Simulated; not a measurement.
# TaC: stress in a strained cell

TaC is deformed so: zz strain of +1 %. What stress and forces result, by LAPW, PAW and all-electron datasets made for the crystal?

Computed with an electronic-structure code (DFT LDA, scalar-relativistic, unless a step's input says otherwise).

**1. Starting point**

Symmetry: Fm-3m, No. 225, cubic system. The conventional cell has a = 4.454 Å, b = 4.454 Å, c = 4.454 Å, α = 90.00°, β = 90.00°, γ = 90.00°. Ta (site symmetry m-3m) has 6 C at 2.23 Å as nearest neighbours. C (site symmetry m-3m) has 6 Ta at 2.23 Å as nearest neighbours.

Structure file:

```cif
data_structure
_symmetry_space_group_name_H-M 'Fm-3m'
_symmetry_Int_Tables_number 225
_cell_length_a 4.4540
_cell_length_b 4.4540
_cell_length_c 4.4540
_cell_angle_alpha 90.000
_cell_angle_beta 90.000
_cell_angle_gamma 90.000
_cell_volume 88.36
loop_
_atom_site_label
_atom_site_type_symbol
_atom_site_symmetry_multiplicity
_atom_site_Wyckoff_symbol
_atom_site_fract_x
_atom_site_fract_y
_atom_site_fract_z
_atom_site_occupancy
Ta1 Ta 4 a 0.00000 0.00000 0.00000 1
C1 C 4 b 0.50000 0.00000 0.00000 1
```

The file gives the conventional cell by its symmetry; the runs use the cell typed in the input.

Atoms are numbered in the order of the input: Ta1, C2.

**2. After the deformation**

Space group Fm-3m before, I4/mmm after.

**3. Full-potential LAPW**

File input.yaml:

```yaml
crystal:
  lattice:
    - [0.0, 2.227, 2.24927]
    - [2.227, 0.0, 2.24927]
    - [2.227, 2.227, 0.0]
  atoms:
    - { symbol: Ta, position: [0.0, 0.0, 0.0] }
    - { symbol: C, position: [0.5, 0.5, 0.5] }
kpoints:
  mp_grid: { grid: [16, 16, 16] }
  band_path:
    path:
      - [0.0, 0.0, 0.0]
      - [0.0, 0.5, 0.5]
      - [0.25, 0.75, 0.5]
      - [0.0, 0.5, 0.0]
      - [0.0, 0.0, 0.0]
      - [0.5, 0.5, 0.0]
      - [0.3725370062, 0.6274629938, 0.0]
      - [-0.3725370062, 0.3725370062, 0.0]
      - [0.0, 0.0, 0.0]
    npoints: 5
scf:
  occupations: { method: fermi_dirac, width: 0.05 }
hamiltonian:
  xc: lda
  pseudopotentials: { kind: all_electron, lapw: { basis_error: 0.001 } }
output:
  forces: true
  stress: true
  eigenvalues: true
```

Command:

```sh
dft run input.yaml --threads 1 --pin off --max-ram 3072MiB --backend cpu --events-out ev --progress --plain --runs-dir out
```

The log of the run (excerpt; [...] marks lines left out):

```text
LAPW: plane waves up to 9.295 Å⁻¹, error target 1.0e-3 eV per atom; small_component_spin mean_spin; C in spheres of 0.915 Å, 6 of its electrons in bands, Dirac shells []; Ta in spheres of 1.312 Å, 43 of its electrons in bands, Dirac shells []
[...]
Pseudopotentials: kind: all_electron
Pseudopotential: Ta, LAPW, valence charge 43, Koelling and Harmon's equation, gaussian nucleus
Pseudopotential: C, LAPW, valence charge 6, Koelling and Harmon's equation, gaussian nucleus
Functional definition: SPW92
[...]
Crystal: 2 atoms, lattice volume = 22.311 Å³
Basis set: ecut = 329.1427766678415 eV, 315 PW (Γ), exchange–correlation at level 2
Bands: 30, of which v1, the nominal top of the filled ones, is band 25 counted from 1 (24 counted from 0)
Symmetry: 16 space group operations
Space group: I4/mmm (ITA 139), of the structure as read, at distance tolerance 2.8e-5 Å
k-points: 349 of 4096
[...]
SCF iter   1: F=—  HF=-425352.024956 eV  |F-HF|=—  |Δ(HF+E_count)|=         —  Δρ=1.39e-1  dr2=5.62e0  ethr=1.15e-2  ⟨swp⟩=2.0  Hψ=63335  notcnv=0
[...]
the basis was enlarged: its passes take 121.9 KiB over the memory plan, 1 of 1 planned eigensolver slots
[...]
SCF iter  10: F=-425349.933978 eV  HF=-425349.933978 eV  |F-HF|=2.93e-8  |Δ(HF+E_count)|=   1.02e-7  Δρ=1.09e-5  dr2=2.88e-8  ethr=9.14e-10  ⟨swp⟩=2.6  Hψ=31238  notcnv=0
[...]
NSCF: frozen V_eff on 41 k-points
SCF converged after 10 iterations
Free energy (F): -425349.933978 eV
[...]
E sigma→0 (E₀):  -425349.932267 eV
Entropy (-TS):   -0.003420 eV (-1.710 meV/atom)
Fermi energy:    24.500113 eV
[...]
--- Forces (eV/Å), atoms counted from 1 ---
  atom   1  Ta    -0.00000000     0.00000000     0.00000000
  atom   2  C      0.00000000     0.00000000     0.00000000
[...]
--- Stress (GPa, compression-positive) ---
      -10.332661       0.000000       0.000000
        0.000000     -10.332661       0.000000
        0.000000       0.000000     -16.567257
  P = ⅓ Tr σ = -12.4109 GPa (-124.109 kbar)
--- Band table (eV; the first three rows and the last of 349) ---
[...]
```

Wall time 97 s (1 thread of Arm Neoverse V2, shared host); peak memory 0.98 GiB.

In short: pressure -12.41 GPa; no gap.

**4. PAW on the default files**

File input.yaml:

```yaml
crystal:
  lattice:
    - [0.0, 2.227, 2.24927]
    - [2.227, 0.0, 2.24927]
    - [2.227, 2.227, 0.0]
  atoms:
    - { symbol: Ta, position: [0.0, 0.0, 0.0] }
    - { symbol: C, position: [0.5, 0.5, 0.5] }
kpoints:
  mp_grid: { grid: [16, 16, 16] }
scf:
  occupations: { method: fermi_dirac, width: 0.05 }
hamiltonian:
  xc: lda
  pseudopotentials: { kind: paw }
output:
  forces: true
  stress: true
  eigenvalues: true
  efg: { contact_densities: true }
  write_density: true
  write_potential: true
  elf: true
  volumetric_format: npy
```

Command:

```sh
dft run input.yaml --threads 1 --pin off --max-ram 3072MiB --backend cpu --events-out ev --progress --plain --runs-dir out
```

The log of the run:

```text
Ta: output.efg is read without spin–orbit coupling, which moves field gradients at and beside such atoms by some per cent and up to a factor of two; PAW files take it under magnetization.noncollinear and magnetization.spin_orbit
Engine: dft
Pseudopotentials: kind: paw
Pseudopotential: Ta, paw, valence charge 13, recommended cutoff 420 eV (normal)
Pseudopotential: C, paw, valence charge 4, recommended cutoff 420 eV (normal)
[... 1 set-up line as earlier in the session ...]
  exchange = slater_x
  correlation = pw_c
Crystal: 2 atoms, lattice volume = 22.311 Å³
Basis set: ecut = 420 eV, 427 PW (Γ)
Bands: 13, of which v1, the nominal top of the filled ones, is band 9 counted from 1 (8 counted from 0)
[... 2 set-up lines as earlier in the session ...]
k-points: 349 of 4096
Non-local potential: Ta, projectors of the file, l = 0: 3, l = 1: 2, l = 2: 2, l = 3: 1
Non-local potential: C, projectors of the file, l = 0: 2, l = 1: 2, l = 2: 1
PAW form: soft (Blöchl's): semilocal exchange-correlation on the pseudo side does not see the compensation charge
PAW frozen core: Ta, regenerated for the run's functional, and the local potential with it (the file was generated under x = pbe(κ = 0.804, μ = 0.2195149727645171), c = pbe(β = 0.06672455060314922))
PAW frozen core: C, regenerated for the run's functional, and the local potential with it (the file was generated under x = pbe(κ = 0.804, μ = 0.2195149727645171), c = pbe(β = 0.06672455060314922))
PAW one-centre angular grid: Ta, 590 points (default); XC on 64 Gauss nodes
PAW one-centre angular grid: C, 110 points (default); XC on 64 Gauss nodes
Initial density: superposition of atomic densities (neutral atoms: chi_scale 0, normalization atom), corrected by the library's trained network
Initial wavefunctions: pseudopotential atomic-orbital guess
Functional: x = slater, c = lda
SCF iter   1: F=—  HF=-9926.945500 eV  |F-HF|=—  |Δ(HF+E_count)|=         —  Δρ=7.34e-3  dr2=1.41e-2  ethr=1.77e-3  ⟨swp⟩=6.0  Hψ=24269  notcnv=0
preconditioner: auto → none  [metal: Δε(μ)=0.008 eV  Ē_g=10.110 eV  σ=0.050 eV  W_gap=0.04  n_scr=8 (ndim 8)  ℏωp=23.6 eV  f_vac=0.000  D(μ)=0.41/eV (n_scr^D=0)  sad-step TF]
SCF iter   2: F=—  HF=-9926.944037 eV  |F-HF|=—  |Δ(HF+E_count)|=   1.46e-3  Δρ=5.19e-3  dr2=7.65e-3  ethr=8.32e-5  ⟨swp⟩=1.0  Hψ=7340  notcnv=0
SCF iter   3: F=—  HF=-9926.942245 eV  |F-HF|=—  |Δ(HF+E_count)|=   1.79e-3  Δρ=8.35e-4  dr2=1.25e-4  ethr=4.50e-5  ⟨swp⟩=2.3  Hψ=5597  notcnv=0
SCF iter   4: F=—  HF=-9926.942203 eV  |F-HF|=—  |Δ(HF+E_count)|=   4.28e-5  Δρ=1.68e-4  dr2=2.21e-6  ethr=7.35e-7  ⟨swp⟩=2.2  Hψ=5773  notcnv=0
SCF iter   5: F=—  HF=-9926.942203 eV  |F-HF|=—  |Δ(HF+E_count)|=   3.47e-7  Δρ=1.95e-5  dr2=2.81e-8  ethr=1.30e-8  ⟨swp⟩=2.4  Hψ=6799  notcnv=0
SCF iter   6: F=-9926.942203 eV  HF=-9926.942203 eV  |F-HF|=3.51e-10  |Δ(HF+E_count)|=   1.00e-8  Δρ=3.37e-6  dr2=7.50e-10  ethr=1.65e-10  ⟨swp⟩=5.9  Hψ=24470  notcnv=0
SCF 1 converged in 6 iterations: F = -9926.942203 eV  dr2 = 7.50e-10
SCF converged after 6 iterations
Free energy (F): -9926.942203 eV
Harris-Foulkes:  -9926.942203 eV  (|F-HF|=3.51e-10)
Internal energy: -9926.938804 eV  (E = F + TS)
E sigma→0 (E₀):  -9926.940504 eV
Entropy (-TS):   -0.003399 eV (-1.699 meV/atom)
Fermi energy:    19.435746 eV
--- Per-component energies (eV) ---
  E_band       = -72.565048
  E_kinetic    = 456.454035
  E_local      = -565.637168  (includes V_loc(G=0)·N_el)
  E_nonlocal   = 47.537680
  E_hartree    = 189.968077
  E_xc         = -265.910989
  E_vxc        = -265.146486  (∫ρ·V_xc dr)
  E_paw        = -8240.550653  (= ΣΔE_a)
  E_vpaw       = -125.709173  (= ΣTr[D̂ρ^β])
  E_aug_tail   = 0.000162  (compensation charges beyond the density's cutoff)
  E_ewald      = -1549.121684
  E_core_change = 0.321735  (= ΣΔE_core)
  E_smearing   = -0.003399  (= −TS)
  E_closure    = -0.000000  (closes the sum)
  Σ components = -9926.942203   (vs F -9926.942203, Δ=0.00e0)
--- Forces (eV/Å), atoms counted from 1 ---
  atom   1  Ta    -0.00000000     0.00000000    -0.00000000
  atom   2  C      0.00000000    -0.00000000     0.00000000
  max |Σ_I F_I| component: 4.73e-30 eV/Å
--- Stress (GPa, compression-positive) ---
      -10.192405       0.000000       0.000000
        0.000000     -10.192405       0.000000
        0.000000       0.000000     -16.472761
  P = ⅓ Tr σ = -12.2859 GPa (-122.859 kbar)
--- PAW observables at the nuclei: V_zz in 10²¹ V/m², potentials from the cell's mean, atoms counted from 1 ---
  atom   1  Ta V_zz =    +4.926181   η = 0.0000   by run symmetry: allowed
            electrostatic potential = -14500.237452 V   contact ρ = 8123648.986709 e/Å³
  atom   2  C  V_zz =    +0.176581   η = 0.0000   by run symmetry: allowed
            electrostatic potential = -430.461697 V   contact ρ = 851.978289 e/Å³
--- Band table (eV; the first three rows and the last of 349) ---
  k-point 0: bands = ["-49.2586", "-15.5344", "-15.5254", "-15.5254", "4.8929", "18.0382", "18.1524", "18.1524", "18.9863", "19.0389", "19.0389", "20.0109", "20.1481"]
  k-point 1: bands = ["-49.2569", "-15.5572", "-15.5338", "-15.5280", "5.0021", "17.5392", "17.8430", "17.9219", "18.6068", "18.6441", "19.3645", "20.8592", "20.9878"]
  k-point 2: bands = ["-49.2521", "-15.6357", "-15.5430", "-15.5355", "5.3213", "16.5372", "17.0020", "17.0663", "18.7576", "18.7951", "19.7719", "22.1836", "22.3246"]
  k-point 348: bands = ["-49.2004", "-16.1509", "-15.7614", "-15.7614", "6.9855", "14.8561", "14.9745", "17.7974", "17.7974", "22.0059", "23.4469", "23.4469", "26.0980"]
```

Wall time 8.3 s (1 thread of Arm Neoverse V2, shared host); peak memory 0.42 GiB.

This run gives: pressure -12.29 GPa; no gap; Vzz Ta1 4.93 (η = 0.00), C2 0.18 (η = 0.00) (10²¹ V/m²).

The fields are shown in the conventional cell of this run's space group, carried over from its grid by interpolation.

Density in a lattice plane of the grid's cell (edges 3.15 and 4.50 Å, at 0.000 of the third edge), which holds Ta and C.

Values in e/Å³, 12 rows by 8 columns:
```
4.42 3.83 1.12 0.27 0.22 0.27 1.12 3.83
2.14 1.39 0.41 0.20 0.17 0.20 0.41 1.39
0.60 0.46 0.27 0.17 0.15 0.17 0.27 0.46
0.88 0.68 0.37 0.21 0.17 0.21 0.37 0.68
1.63 1.29 0.60 0.29 0.22 0.29 0.60 1.29
1.72 1.64 0.76 0.34 0.25 0.34 0.76 1.64
1.63 1.29 0.60 0.29 0.22 0.29 0.60 1.29
0.88 0.68 0.37 0.21 0.17 0.21 0.37 0.68
0.60 0.46 0.27 0.17 0.15 0.17 0.27 0.46
2.14 1.39 0.41 0.20 0.17 0.20 0.41 1.39
4.42 3.83 1.12 0.27 0.22 0.27 1.12 3.83
3.06 4.56 1.74 0.33 0.25 0.33 1.74 4.56
```
Columns run along the first of these edges and rows up along the second, over one cell in 8 and 12 even steps from the bottom left corner. Atoms in the plane (fractional): Ta at (0.00, 0.00), C at (0.00, 0.50).

ELF in the same plane.

Ten even steps from ' ' (0.00) to '@' (0.78):
```
::==%%@@**::..::--::..::**@@%%==
##%%@@%%==::..::--::..::==%%@@%%
%%%%##++::....::::::....::++##%%
====--::....::::::::::....::--==
----------::::::::::::::--------
######**++==--::::::--==++**####
@@@@@@@@%%**==--::--==**%%@@@@@@
##%%@@@@@@##++------++##@@@@@@%%
..--##@@@@%%**==--==**%%@@@@##--
  ..**@@@@%%**==--==**%%@@@@**..
..--##@@@@%%**==--==**%%@@@@##--
##%%@@@@@@##++------++##@@@@@@%%
@@@@@@@@%%**==--::--==**%%@@@@@@
######**++==--::::::--==++**####
----------::::::::::::::--------
====--::....::::::::::....::--==
%%%%##++::....::::::....::++##%%
##%%@@%%==::..::--::..::==%%@@%%
::==%%@@**::..::--::..::**@@%%==
  ..##@@##--..::--::..--##@@##..
```
Columns run along the first of these edges and rows up along the second, over one cell in 16 and 20 even steps from the bottom left corner. Atoms in the plane (fractional): Ta at (0.00, 0.00), C at (0.00, 0.50).

Both are smooth fields of the valence electrons: close to the nuclei they are not physical.

Maxima of ELF outside the ion cores: 0.78 in the shell around C, 0.7 Å from C.

**5. Datasets made for this crystal**

input.yaml: that of step 4 with these lines changed.

```diff
@@ -14,3 +14,3 @@
   xc: lda
-  pseudopotentials: { kind: paw }
+  pseudopotentials: { kind: all_electron, datasets: crystal }
 output:
@@ -20,5 +20 @@
   efg: { contact_densities: true }
-  write_density: true
-  write_potential: true
-  elf: true
-  volumetric_format: npy
```

Command:

```sh
dft run input.yaml --threads 1 --pin off --max-ram 3072MiB --backend cpu --events-out ev --progress --plain --runs-dir out
```

The log of the run (excerpt; [...] marks lines left out):

```text
[...]
band count auto-derived: 22 (N_el = 31.0; filled up to band 16; 20 by the electrons, moments and atoms)
Ta: output.efg is read without spin–orbit coupling, which moves field gradients at and beside such atoms by some per cent and up to a factor of two; PAW files take it under magnetization.noncollinear and magnetization.spin_orbit
[...]
[... 1 set-up line as earlier in the session ...]
Pseudopotential: Ta, paw, valence charge 27, recommended cutoff 460 eV (normal), Koelling and Harmon's equation, gaussian nucleus
Pseudopotential: C, paw, valence charge 4, recommended cutoff 460 eV (normal), Koelling and Harmon's equation, gaussian nucleus
[... 1 set-up line as earlier in the session ...]
[...]
Crystal: 2 atoms, lattice volume = 22.311 Å³
Basis set: ecut = 460 eV, 531 PW (Γ)
Bands: 22, of which v1, the nominal top of the filled ones, is band 16 counted from 1 (15 counted from 0)
[... 1 set-up line as earlier in the session ...]
[...]
  atom   1  Ta    -0.00000000     0.00000000    -0.00000000
  atom   2  C      0.00000000     0.00000000     0.00000000
[...]
--- Stress (GPa, compression-positive) ---
      -10.336758       0.000000       0.000000
        0.000000     -10.336758       0.000000
        0.000000       0.000000     -16.569942
  P = ⅓ Tr σ = -12.4145 GPa (-124.145 kbar)
--- PAW observables at the nuclei: V_zz in 10²¹ V/m², potentials from the cell's mean, atoms counted from 1 ---
  atom   1  Ta V_zz =    +4.692550   η = 0.0000   by run symmetry: allowed
            electrostatic potential = -14494.183742 V   contact ρ = 8119516.623863 e/Å³
  atom   2  C  V_zz =    +0.178911   η = 0.0000   by run symmetry: allowed
            electrostatic potential = -428.406230 V   contact ρ = 852.125459 e/Å³
--- Band table (eV; the first three rows and the last of 349) ---
  k-point 0: bands = ["-44.1981", "-10.4783", "-10.4699", "-10.4699", "3.9696", "3.9717", "3.9742", "3.9742", "4.0183", "4.0188", "4.0188", "9.9568", "23.1005", "23.2150", "23.2150", "24.0559", "24.1083", "24.1083", "25.0711", "25.2078"]
[...]
```

Run time: 61 s. Hardware: 1 thread of Arm Neoverse V2, shared host; peak memory 1.1 GiB.

Result: pressure -12.41 GPa; no gap; Vzz Ta1 4.69 (η = 0.00), C2 0.18 (η = 0.00) (10²¹ V/m²).

**6. Stress and forces compared**

Stress (GPa, compression positive):

| method | xx | yy | zz | yz | xz | xy |
| --- | --- | --- | --- | --- | --- | --- |
| LAPW | -10.33 | -10.33 | -16.57 | 0.00 | 0.00 | 0.00 |
| PAW | -10.19 | -10.19 | -16.47 | 0.00 | 0.00 | 0.00 |
| crystal datasets | -10.34 | -10.34 | -16.57 | 0.00 | 0.00 | 0.00 |

```
          method  pressure (GPa)  Vzz Ta1 (10²¹ V/m²)  Vzz C2 (10²¹ V/m²)  SCF cycles, all passes
            LAPW          -12.41                    –                   –                      10
             PAW          -12.29                 4.93                0.18                       6
crystal datasets          -12.41                 4.69                0.18                      10
```

**7. What came out**

| quantity | value |
| --- | --- |
| pressure | LAPW -12.41, PAW -12.29, crystal datasets -12.41 GPa |
| largest shear or deviatoric stress (LAPW) | 4.16 GPa |

What this shows: The largest part of the stress beyond the pressure is 4.16 GPa in size, in the zz component; the atoms are carried along and not relaxed. No run of the undeformed cell stands beside it, so the pressure holds what the given cell had before the change. PAW: stress within 0.14 GPa of LAPW. Crystal datasets: stress within 0.01 GPa of LAPW. Spin-orbit coupling is left out, though the cell holds Ta; in elements this heavy it can shift bands and gaps by tenths of an eV.
